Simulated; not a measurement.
Geometry optimisation, DFT PBE-D3(BJ), scalar-relativistic, plane waves, PAW.

Input:

```yaml
crystal:
  lattice:
    - [5.7956, 0.0, 0.0]
    - [0.0, 5.6612, 0.0]
    - [0.0, 0.0, 16.182614]
  atoms:
    - { symbol: W, position: [0.0, 0.0, 0.0617947] }
    - { symbol: C, position: [0.0, 0.25, 0.1651801] }
    - { symbol: W, position: [0.25, 0.0, 0.2168728] }
    - { symbol: C, position: [0.25, 0.25, 0.3202581] }
    - { symbol: W, position: [0.0, 0.5, 0.0617947] }
    - { symbol: C, position: [0.0, 0.75, 0.1651801] }
    - { symbol: W, position: [0.25, 0.5, 0.2168728] }
    - { symbol: C, position: [0.25, 0.75, 0.3202581] }
    - { symbol: W, position: [0.5, 0.0, 0.0617947] }
    - { symbol: C, position: [0.5, 0.25, 0.1651801] }
    - { symbol: W, position: [0.75, 0.0, 0.2168728] }
    - { symbol: C, position: [0.75, 0.25, 0.3202581] }
    - { symbol: W, position: [0.5, 0.5, 0.0617947] }
    - { symbol: C, position: [0.5, 0.75, 0.1651801] }
    - { symbol: W, position: [0.75, 0.5, 0.2168728] }
    - { symbol: C, position: [0.75, 0.75, 0.3202581] }
    - { symbol: Si, position: [0.5041066, 0.7681627, 0.3993554] }
    - { symbol: F, position: [0.7556641, 0.8757324, 0.4140007] }
    - { symbol: F, position: [0.2873327, 0.9373986, 0.4140007] }
    - { symbol: F, position: [0.4693228, 0.4913572, 0.4140007] }
basis:
  ecutwfc: 420.0
kpoints:
  mp_grid: { grid: [4, 4, 1] }
hamiltonian:
  xc: pbe
  dispersion: d3bj
  pseudopotentials: { kind: paw, paw: { folder: soft_1 } }
scf:
  occupations: { method: gaussian, width: 0.05 }
  lower_state_search: "off"
relax:
  f_tol: 0.03
  max_steps: 60
  adjacent_minimum: "off"
  constraints: [{ sites: [0, 4, 8, 12] }]
```

Command:

```bash
$ dft run input.yaml --threads 4 --pin off --max-ram 10240MiB --backend cpu --events-out ev --progress --plain --runs-dir out
```

Problem. Where does it end, and by what steps?

Solution. It converged. The force dipped under the threshold on the way, but the program's further checks kept it going. Limits of this set-up: coarse k mesh, thin slab, slab without dipole correction, odd electron count without spin, a typed lattice constant that wasn't relaxed here. After 34 steps the energy has fallen by 15.183 eV; F18 moved furthest, 2.64 Å. Parted: C16–Si17 (1.92 → 2.94 Å). Joined: W3–C16 (3.63 → 2.34 Å), C4–W11 (3.63 → 2.58 Å), C4–C12 (2.90 → 1.30 Å), W7–C12 (3.63 → 2.63 Å), W7–C16 (3.63 → 2.49 Å), C8–C16 (2.90 → 1.40 Å).

```
step  energy less start (eV)  largest force component (eV/Å)  accepted
   0                  0.0000                           5.792       yes
   2                 -6.1927                           1.548       yes
   4                 -7.4944                           1.695       yes
   6                 -8.5989                           2.434       yes
   8                -10.2802                           3.643       yes
  10                -12.3574                           6.203       yes
  12                -13.7929                           1.922       yes
  14                -14.3428                           0.432       yes
  16                -14.5064                           0.328       yes
  18                -14.6024                           0.367       yes
  20                -14.6706                           0.230       yes
  22                -14.7357                           0.352       yes
  24                -14.8184                           0.912       yes
  26                -14.9864                           1.402       yes
  28                -15.1301                           0.696       yes
  30                -15.1767                           0.093       yes
  32                -15.1799                           0.166        no
  34                -15.1827                           0.018       yes
```

```xyz
20
Lattice="5.7956 0.0000 0.0000 0.0000 5.6612 0.0000 0.0000 0.0000 16.1826" Properties=species:S:1:pos:R:3
W 0.000 0.000 1.000
C 0.024 1.415 2.482
W 1.462 -0.027 3.484
C 0.429 1.016 4.932
W 0.000 2.831 1.000
C 0.016 4.243 2.605
W 1.411 2.760 3.468
C 1.818 4.135 5.066
W 2.898 0.000 1.000
C 2.907 1.405 2.604
W 4.386 0.034 3.416
C 5.250 1.873 4.977
W 2.898 2.831 1.000
C 2.893 4.245 2.497
W 4.349 2.872 3.396
C 3.085 4.289 4.490
Si 1.259 4.291 6.789
F 1.935 5.532 7.511
F -0.321 4.445 6.876
F 1.655 2.991 7.609
```

Whether the end is a true minimum wasn't checked by a vibrational analysis.

Run time: 2.6 min on 4 threads of Intel(R) Xeon(R) 6975P-C (Granite Rapids), with other jobs on the host, peak memory 1.6 GiB.
